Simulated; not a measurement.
# AsP: a strain scan

Aim: for AsP, see how energy and stress answer to the strain pattern (0, 0, 1, 0, 0, 0).

Method: DFT LDA, scalar-relativistic, plane waves, PAW.

### Step 1. The system as given

Symmetry: R3m, No. 160, trigonal system. The conventional cell has a = 3.685 Å, b = 3.685 Å, c = 9.979 Å, α = 90.00°, β = 90.00°, γ = 120.00°. P (site symmetry 3m) has 3 As at 2.45 Å as nearest neighbours. As (site symmetry 3m) is surrounded by 3 P at 2.45 Å.

Structure file:

```
CELL_PARAMETERS angstrom
1.84263 1.06384 3.32627
-1.84263 1.06384 3.32627
0.00000 -2.12769 3.32627
ATOMIC_POSITIONS crystal
P 0.77252 0.77252 0.77252
As 0.22748 0.22748 0.22748
```

The structure comes from the Materials Project (structure only).

### Step 2. Probe: one point at the start

The input, input.yaml:

```yaml
crystal:
  lattice:
    - [1.8426322155, 1.0638442056, 3.3262746275]
    - [-1.8426322155, 1.0638442056, 3.3262746275]
    - [0.0, -2.1276884113, 3.3262746275]
  atoms:
    - { symbol: P, position: [0.772523, 0.772523, 0.772523] }
    - { symbol: As, position: [0.227477, 0.227477, 0.227477] }
basis:
  ecutwfc: 420
kpoints:
  mp_grid: { grid: [6, 6, 6] }
hamiltonian:
  xc: lda
scf:
  occupations: { method: gaussian, width: 0.1 }
output:
  forces: true
  stress: true
  eigenvalues: true
```

Command:

```sh
> dft run input.yaml --threads 1 --pin off --max-ram 1228MiB --backend cpu --events-out ev --progress --plain --runs-dir out
```

The program printed, shortened:

```text
Warning: RAYON_NUM_THREADS=1 ignored (pool sized by the plan → 1); use --threads N
[...]
Pseudopotentials: kind: paw
Pseudopotential: P, paw, valence charge 5, recommended cutoff 420 eV (normal), P.paw
Pseudopotential: As, paw, valence charge 15, recommended cutoff 420 eV (normal), As.paw
Functional definition: SPW92
[...]
Crystal: 2 atoms, lattice volume = 39.122 Å³
Basis set: ecut = 420 eV, 773 PW (Γ)
Bands: 14, of which v1, the nominal top of the filled ones, is band 10 counted from 1 (9 counted from 0)
Symmetry: 6 space group operations
Space group: R3m (ITA 160), of the structure as read, at distance tolerance 3.4e-5 Å
k-points: 32 of 216 (time reversal used)
[...]
SCF iter   1: F=—  HF=-5499.570097 eV  |F-HF|=—  |Δ(HF+E_count)|=         —  Δρ=6.31e-3  dr2=1.64e-2  ethr=1.77e-3  ⟨swp⟩=5.8  Hψ=2646  notcnv=0
[...]
SCF iter   6: F=-5499.563700 eV  HF=-5499.563700 eV  |F-HF|=3.39e-10  |Δ(HF+E_count)|=   4.53e-8  Δρ=4.11e-6  dr2=3.13e-9  ethr=5.00e-10  ⟨swp⟩=7.2  Hψ=2236  notcnv=0
[...]
SCF converged after 6 iterations
Free energy (F): -5499.563700 eV
[...]
E sigma→0 (E₀):  -5499.562899 eV
Entropy (-TS):   -0.001603 eV (-0.802 meV/atom)
Fermi energy:    9.707044 eV
[...]
--- Forces (eV/Å), atoms counted from 1 ---
  atom   1  P      0.00000000    -0.00000000     0.23534721
  atom   2  As     0.00000000     0.00000000    -0.23535299
[...]
--- Stress (GPa, compression-positive) ---
       -5.312743       0.000000      -0.000000
        0.000000      -5.312743      -0.000000
       -0.000000      -0.000000      -4.492649
  P = ⅓ Tr σ = -5.0394 GPa (-50.394 kbar)
--- Band table (eV; the first three rows and the last of 32) ---
  k-point 0: bands = ["-26.9203", "-26.9203", "-26.8933", "-26.8933", "-26.8838", "-5.5926", "4.6281", "7.1212", "7.3164", "7.3164", "11.2465", "12.4647", "12.4647", "15.9124"]
[...]
```

Run time: 2 s. Hardware: 1 thread of an x86-64 CPU, shared host; peak memory 0.41 GiB.

The cell is taken as given, not relaxed at this level.

### Step 3. Zero of the scan

input.yaml: that of step 2 with these lines changed.

```diff
@@ -11,3 +11,3 @@
 kpoints:
-  mp_grid: { grid: [6, 6, 6] }
+  mp_grid: { grid: [15, 15, 15] }
 hamiltonian:
@@ -15,3 +15,3 @@
 scf:
-  occupations: { method: gaussian, width: 0.1 }
+  occupations: { method: gaussian, width: 0.15 }
 output:
```

Command:

```sh
> dft run input.yaml --threads 1 --pin off --max-ram 1228MiB --backend cpu --events-out ev --progress --plain --runs-dir out
```

The program printed, shortened:

```text
Warning: RAYON_NUM_THREADS=1 ignored (pool sized by the plan → 1); use --threads N
[...]
Pseudopotentials: kind: paw
Pseudopotential: P, paw, valence charge 5, recommended cutoff 420 eV (normal), P.paw
Pseudopotential: As, paw, valence charge 15, recommended cutoff 420 eV (normal), As.paw
Functional definition: SPW92
[...]
Crystal: 2 atoms, lattice volume = 39.122 Å³
Basis set: ecut = 420 eV, 773 PW (Γ)
Bands: 14, of which v1, the nominal top of the filled ones, is band 10 counted from 1 (9 counted from 0)
Symmetry: 6 space group operations
Space group: R3m (ITA 160), of the structure as read, at distance tolerance 3.4e-5 Å
k-points: 344 of 3375 (time reversal used)
[...]
SCF iter   1: F=—  HF=-5499.532932 eV  |F-HF|=—  |Δ(HF+E_count)|=         —  Δρ=5.96e-3  dr2=1.45e-2  ethr=1.77e-3  ⟨swp⟩=5.8  Hψ=28320  notcnv=0
[...]
SCF iter   7: F=-5499.527022 eV  HF=-5499.527022 eV  |F-HF|=4.58e-9  |Δ(HF+E_count)|=   3.77e-8  Δρ=5.08e-6  dr2=1.46e-8  ethr=5.00e-10  ⟨swp⟩=6.9  Hψ=22218  notcnv=0
[...]
SCF converged after 7 iterations
Free energy (F): -5499.527022 eV
[...]
E sigma→0 (E₀):  -5499.526321 eV
Entropy (-TS):   -0.001402 eV (-0.701 meV/atom)
Fermi energy:    9.625783 eV
[...]
--- Forces (eV/Å), atoms counted from 1 ---
  atom   1  P      0.00000000    -0.00000000     0.09796695
  atom   2  As     0.00000000     0.00000000    -0.09796751
[...]
--- Stress (GPa, compression-positive) ---
       -5.387791       0.000000      -0.000000
        0.000000      -5.387791      -0.000000
       -0.000000      -0.000000      -4.362156
  P = ⅓ Tr σ = -5.0459 GPa (-50.459 kbar)
--- Band table (eV; the first three rows and the last of 344) ---
  k-point 0: bands = ["-26.9260", "-26.9260", "-26.8995", "-26.8995", "-26.8904", "-5.5966", "4.6395", "7.1310", "7.3124", "7.3124", "11.2268", "12.4596", "12.4596", "15.9201"]
[...]
```

It took 20 s on 1 thread of an x86-64 CPU, shared host; peak memory 0.62 GiB.

Reference values: F = -5499.5270 eV; pressure -5.05 GPa; largest force 0.098 eV/Å; gap on the mesh none (metal).

### Step 4. Setting up a strain scan

The cell is strained by ε times the Voigt pattern (0, 0, 1, 0, 0, 0) (xx, yy, zz, yz, xz, xy; engineering shear), with fractional coordinates fixed (clamped ions). The stress on the pattern is the sum of the stress components weighted by it, tension positive.

### Step 5. Point ε = -0.1500

input.yaml: that of step 3 with these lines changed.

```diff
@@ -2,5 +2,5 @@
   lattice:
-    - [1.8426322155, 1.0638442056, 3.3262746275]
-    - [-1.8426322155, 1.0638442056, 3.3262746275]
-    - [0.0, -2.1276884113, 3.3262746275]
+    - [1.8426322155, 1.0638442056, 2.8273334334]
+    - [-1.8426322155, 1.0638442056, 2.8273334334]
+    - [0.0, -2.1276884113, 2.8273334334]
   atoms:
```

Command:

```sh
> dft run input.yaml --threads 1 --pin off --max-ram 1228MiB --backend cpu --events-out ev --progress --plain --runs-dir out
```

The program printed, shortened:

```text
Warning: RAYON_NUM_THREADS=1 ignored (pool sized by the plan → 1); use --threads N
[...]
Pseudopotentials: kind: paw
Pseudopotential: P, paw, valence charge 5, recommended cutoff 420 eV (normal), P.paw
Pseudopotential: As, paw, valence charge 15, recommended cutoff 420 eV (normal), As.paw
Functional definition: SPW92
[...]
Crystal: 2 atoms, lattice volume = 33.254 Å³
Basis set: ecut = 420 eV, 651 PW (Γ)
Bands: 14, of which v1, the nominal top of the filled ones, is band 10 counted from 1 (9 counted from 0)
Symmetry: 6 space group operations
Space group: R3m (ITA 160), of the structure as read, at distance tolerance 3.2e-5 Å
k-points: 344 of 3375 (time reversal used)
[...]
SCF iter   1: F=—  HF=-5499.396903 eV  |F-HF|=—  |Δ(HF+E_count)|=         —  Δρ=6.47e-3  dr2=1.30e-2  ethr=1.77e-3  ⟨swp⟩=5.8  Hψ=28961  notcnv=0
[...]
SCF iter   7: F=-5499.391096 eV  HF=-5499.391096 eV  |F-HF|=9.37e-10  |Δ(HF+E_count)|=   1.33e-8  Δρ=5.80e-6  dr2=1.02e-8  ethr=5.00e-10  ⟨swp⟩=6.0  Hψ=21776  notcnv=0
[...]
SCF converged after 7 iterations
Free energy (F): -5499.391096 eV
[...]
E sigma→0 (E₀):  -5499.388986 eV
Entropy (-TS):   -0.004218 eV (-2.109 meV/atom)
Fermi energy:    11.757138 eV
[...]
--- Forces (eV/Å), atoms counted from 1 ---
  atom   1  P     -0.00000000     0.00000000    -1.01462055
  atom   2  As     0.00000000    -0.00000000     1.01462006
[...]
--- Stress (GPa, compression-positive) ---
        3.373231       0.000000       0.000000
        0.000000       3.373231      -0.000000
       -0.000000      -0.000000      13.214239
  P = ⅓ Tr σ = 6.6536 GPa (66.536 kbar)
--- Band table (eV; the first three rows and the last of 344) ---
  k-point 0: bands = ["-24.5331", "-24.5331", "-24.5001", "-24.5001", "-24.4855", "-4.3966", "8.4600", "8.9674", "8.9674", "10.8182", "14.4302", "15.3095", "15.3095", "17.8733"]
[...]
```

Run time: 15 s. Hardware: 1 thread of an x86-64 CPU, shared host; peak memory 0.59 GiB.

### Step 6. ε = 0.1125

input.yaml: that of step 5 with these lines changed.

```diff
@@ -2,5 +2,5 @@
   lattice:
-    - [1.8426322155, 1.0638442056, 2.8273334334]
-    - [-1.8426322155, 1.0638442056, 2.8273334334]
-    - [0.0, -2.1276884113, 2.8273334334]
+    - [1.8426322155, 1.0638442056, 3.7004805231]
+    - [-1.8426322155, 1.0638442056, 3.7004805231]
+    - [0.0, -2.1276884113, 3.7004805231]
   atoms:
```

Command:

```sh
> dft run input.yaml --threads 1 --pin off --max-ram 1228MiB --backend cpu --events-out ev --progress --plain --runs-dir out
```

The program printed, shortened:

```text
Warning: RAYON_NUM_THREADS=1 ignored (pool sized by the plan → 1); use --threads N
[...]
Pseudopotentials: kind: paw
Pseudopotential: P, paw, valence charge 5, recommended cutoff 420 eV (normal), P.paw
Pseudopotential: As, paw, valence charge 15, recommended cutoff 420 eV (normal), As.paw
Functional definition: SPW92
[...]
Crystal: 2 atoms, lattice volume = 43.524 Å³
Basis set: ecut = 420 eV, 865 PW (Γ)
Bands: 14, of which v1, the nominal top of the filled ones, is band 10 counted from 1 (9 counted from 0)
Symmetry: 6 space group operations
Space group: R3m (ITA 160), of the structure as read, at distance tolerance 3.5e-5 Å
k-points: 344 of 3375 (time reversal used)
[...]
SCF iter   1: F=—  HF=-5499.312718 eV  |F-HF|=—  |Δ(HF+E_count)|=         —  Δρ=6.02e-3  dr2=2.00e-2  ethr=1.77e-3  ⟨swp⟩=5.7  Hψ=27926  notcnv=0
[...]
SCF iter   7: F=-5499.305979 eV  HF=-5499.305979 eV  |F-HF|=5.94e-9  |Δ(HF+E_count)|=   9.59e-9  Δρ=5.78e-6  dr2=2.15e-8  ethr=5.00e-10  ⟨swp⟩=6.9  Hψ=22648  notcnv=0
[...]
SCF converged after 7 iterations
Free energy (F): -5499.305979 eV
[...]
E sigma→0 (E₀):  -5499.303790 eV
Entropy (-TS):   -0.004378 eV (-2.189 meV/atom)
Fermi energy:    8.129217 eV
[...]
--- Forces (eV/Å), atoms counted from 1 ---
  atom   1  P      0.00000000    -0.00000000     1.13744564
  atom   2  As    -0.00000000     0.00000000    -1.13743105
[...]
--- Stress (GPa, compression-positive) ---
       -9.125158       0.000000      -0.000000
        0.000000      -9.125158       0.000000
       -0.000000       0.000000     -11.009541
  P = ⅓ Tr σ = -9.7533 GPa (-97.533 kbar)
--- Band table (eV; the first three rows and the last of 344) ---
  k-point 0: bands = ["-28.3247", "-28.3247", "-28.3049", "-28.3049", "-28.2988", "-6.2925", "2.1624", "5.1448", "6.4496", "6.4496", "9.8223", "10.7538", "10.7538", "14.9859"]
[...]
```

Wall time 22 s (1 thread of an x86-64 CPU, shared host); peak memory 0.65 GiB.

### Step 7. Point ε = -0.0750

input.yaml: that of step 6 with these lines changed.

```diff
@@ -2,5 +2,5 @@
   lattice:
-    - [1.8426322155, 1.0638442056, 3.7004805231]
-    - [-1.8426322155, 1.0638442056, 3.7004805231]
-    - [0.0, -2.1276884113, 3.7004805231]
+    - [1.8426322155, 1.0638442056, 3.0768040304]
+    - [-1.8426322155, 1.0638442056, 3.0768040304]
+    - [0.0, -2.1276884113, 3.0768040304]
   atoms:
```

Command:

```sh
> dft run input.yaml --threads 1 --pin off --max-ram 1228MiB --backend cpu --events-out ev --progress --plain --runs-dir out
```

The program printed, shortened:

```text
Warning: RAYON_NUM_THREADS=1 ignored (pool sized by the plan → 1); use --threads N
[...]
Pseudopotentials: kind: paw
Pseudopotential: P, paw, valence charge 5, recommended cutoff 420 eV (normal), P.paw
Pseudopotential: As, paw, valence charge 15, recommended cutoff 420 eV (normal), As.paw
Functional definition: SPW92
[...]
Crystal: 2 atoms, lattice volume = 36.188 Å³
Basis set: ecut = 420 eV, 713 PW (Γ)
Bands: 14, of which v1, the nominal top of the filled ones, is band 10 counted from 1 (9 counted from 0)
Symmetry: 6 space group operations
Space group: R3m (ITA 160), of the structure as read, at distance tolerance 3.3e-5 Å
k-points: 344 of 3375 (time reversal used)
[...]
SCF iter   1: F=—  HF=-5499.546043 eV  |F-HF|=—  |Δ(HF+E_count)|=         —  Δρ=6.07e-3  dr2=1.27e-2  ethr=1.77e-3  ⟨swp⟩=5.9  Hψ=28929  notcnv=0
[...]
SCF iter   7: F=-5499.540336 eV  HF=-5499.540336 eV  |F-HF|=2.86e-10  |Δ(HF+E_count)|=   5.13e-9  Δρ=5.74e-6  dr2=1.13e-8  ethr=5.00e-10  ⟨swp⟩=6.7  Hψ=21652  notcnv=0
[...]
SCF converged after 7 iterations
Free energy (F): -5499.540336 eV
[...]
E sigma→0 (E₀):  -5499.539176 eV
Entropy (-TS):   -0.002321 eV (-1.161 meV/atom)
Fermi energy:    10.633096 eV
[...]
--- Forces (eV/Å), atoms counted from 1 ---
  atom   1  P      0.00000000     0.00000000    -0.53885824
  atom   2  As     0.00000000    -0.00000000     0.53885610
[...]
--- Stress (GPa, compression-positive) ---
       -2.060798      -0.000000       0.000000
        0.000000      -2.060798      -0.000000
        0.000000      -0.000000       3.351578
  P = ⅓ Tr σ = -0.2567 GPa (-2.567 kbar)
--- Band table (eV; the first three rows and the last of 344) ---
  k-point 0: bands = ["-25.8190", "-25.8190", "-25.7888", "-25.7888", "-25.7775", "-5.0418", "6.4975", "8.0501", "8.0501", "8.8198", "12.5788", "13.8132", "13.8132", "16.7386"]
[...]
```

Run time: 20 s. Hardware: 1 thread of an x86-64 CPU, shared host; peak memory 0.61 GiB.

### Step 8. Point ε = 0.0375

input.yaml: that of step 7 with these lines changed.

```diff
@@ -2,5 +2,5 @@
   lattice:
-    - [1.8426322155, 1.0638442056, 3.0768040304]
-    - [-1.8426322155, 1.0638442056, 3.0768040304]
-    - [0.0, -2.1276884113, 3.0768040304]
+    - [1.8426322155, 1.0638442056, 3.451009926]
+    - [-1.8426322155, 1.0638442056, 3.451009926]
+    - [0.0, -2.1276884113, 3.451009926]
   atoms:
```

Command:

```sh
> dft run input.yaml --threads 1 --pin off --max-ram 1228MiB --backend cpu --events-out ev --progress --plain --runs-dir out
```

The program printed, shortened:

```text
Warning: RAYON_NUM_THREADS=1 ignored (pool sized by the plan → 1); use --threads N
[...]
Pseudopotentials: kind: paw
Pseudopotential: P, paw, valence charge 5, recommended cutoff 420 eV (normal), P.paw
Pseudopotential: As, paw, valence charge 15, recommended cutoff 420 eV (normal), As.paw
Functional definition: SPW92
[...]
Crystal: 2 atoms, lattice volume = 40.590 Å³
Basis set: ecut = 420 eV, 779 PW (Γ)
Bands: 14, of which v1, the nominal top of the filled ones, is band 10 counted from 1 (9 counted from 0)
Symmetry: 6 space group operations
Space group: R3m (ITA 160), of the structure as read, at distance tolerance 3.4e-5 Å
k-points: 344 of 3375 (time reversal used)
[...]
SCF iter   1: F=—  HF=-5499.479952 eV  |F-HF|=—  |Δ(HF+E_count)|=         —  Δρ=5.99e-3  dr2=1.61e-2  ethr=1.77e-3  ⟨swp⟩=5.8  Hψ=28210  notcnv=0
[...]
SCF iter   7: F=-5499.473700 eV  HF=-5499.473700 eV  |F-HF|=1.10e-8  |Δ(HF+E_count)|=   3.04e-8  Δρ=6.71e-6  dr2=2.42e-8  ethr=5.00e-10  ⟨swp⟩=6.9  Hψ=22583  notcnv=0
[...]
SCF converged after 7 iterations
Free energy (F): -5499.473700 eV
[...]
E sigma→0 (E₀):  -5499.472544 eV
Entropy (-TS):   -0.002313 eV (-1.157 meV/atom)
Fermi energy:    9.120141 eV
[...]
--- Forces (eV/Å), atoms counted from 1 ---
  atom   1  P     -0.00000000    -0.00000000     0.45105306
  atom   2  As     0.00000000     0.00000000    -0.45104784
[...]
--- Stress (GPa, compression-positive) ---
       -6.662835       0.000000      -0.000000
        0.000000      -6.662835       0.000000
       -0.000000       0.000000      -7.148648
  P = ⅓ Tr σ = -6.8248 GPa (-68.248 kbar)
--- Band table (eV; the first three rows and the last of 344) ---
  k-point 0: bands = ["-27.4216", "-27.4216", "-27.3970", "-27.3970", "-27.3889", "-5.8444", "3.7696", "6.4024", "6.9975", "6.9975", "10.6926", "11.8500", "11.8500", "15.5794"]
[...]
```

Wall time 21 s (1 thread of an x86-64 CPU, shared host); peak memory 0.63 GiB.

### Step 9. The scan collected

Collected from the runs (energy zero: the undisturbed cell):

| ε | ΔE (meV/atom) | stress on the pattern (GPa) | pressure (GPa) |
| --- | --- | --- | --- |
| -0.1500 | 68.0 | -13.21 | 6.7 |
| -0.0750 | -6.7 | -3.35 | -0.3 |
| 0.0000 | 0.0 | 4.36 | -5.0 |
| 0.0375 | 26.7 | 7.15 | -6.8 |
| 0.1125 | 110.5 | 11.01 | -9.8 |

### Step 10. What came out

```
                                                              quantity   value
slope of the stress at ε = 0, from the points at -0.0750, 0 and 0.0375  84 GPa
```

In words: The slope of the stress at zero strain, 84 GPa, estimates C33 with clamped ions in this Cartesian frame; letting the atoms relax could not make it stiffer. The step is wide, so higher orders mix in. The reference stands under -5.0 GPa, so this is no zero-stress constant. The energy drops below the reference, by 6.7 meV/atom at ε = -0.0750; the cell was taken as given and not relaxed at this level.
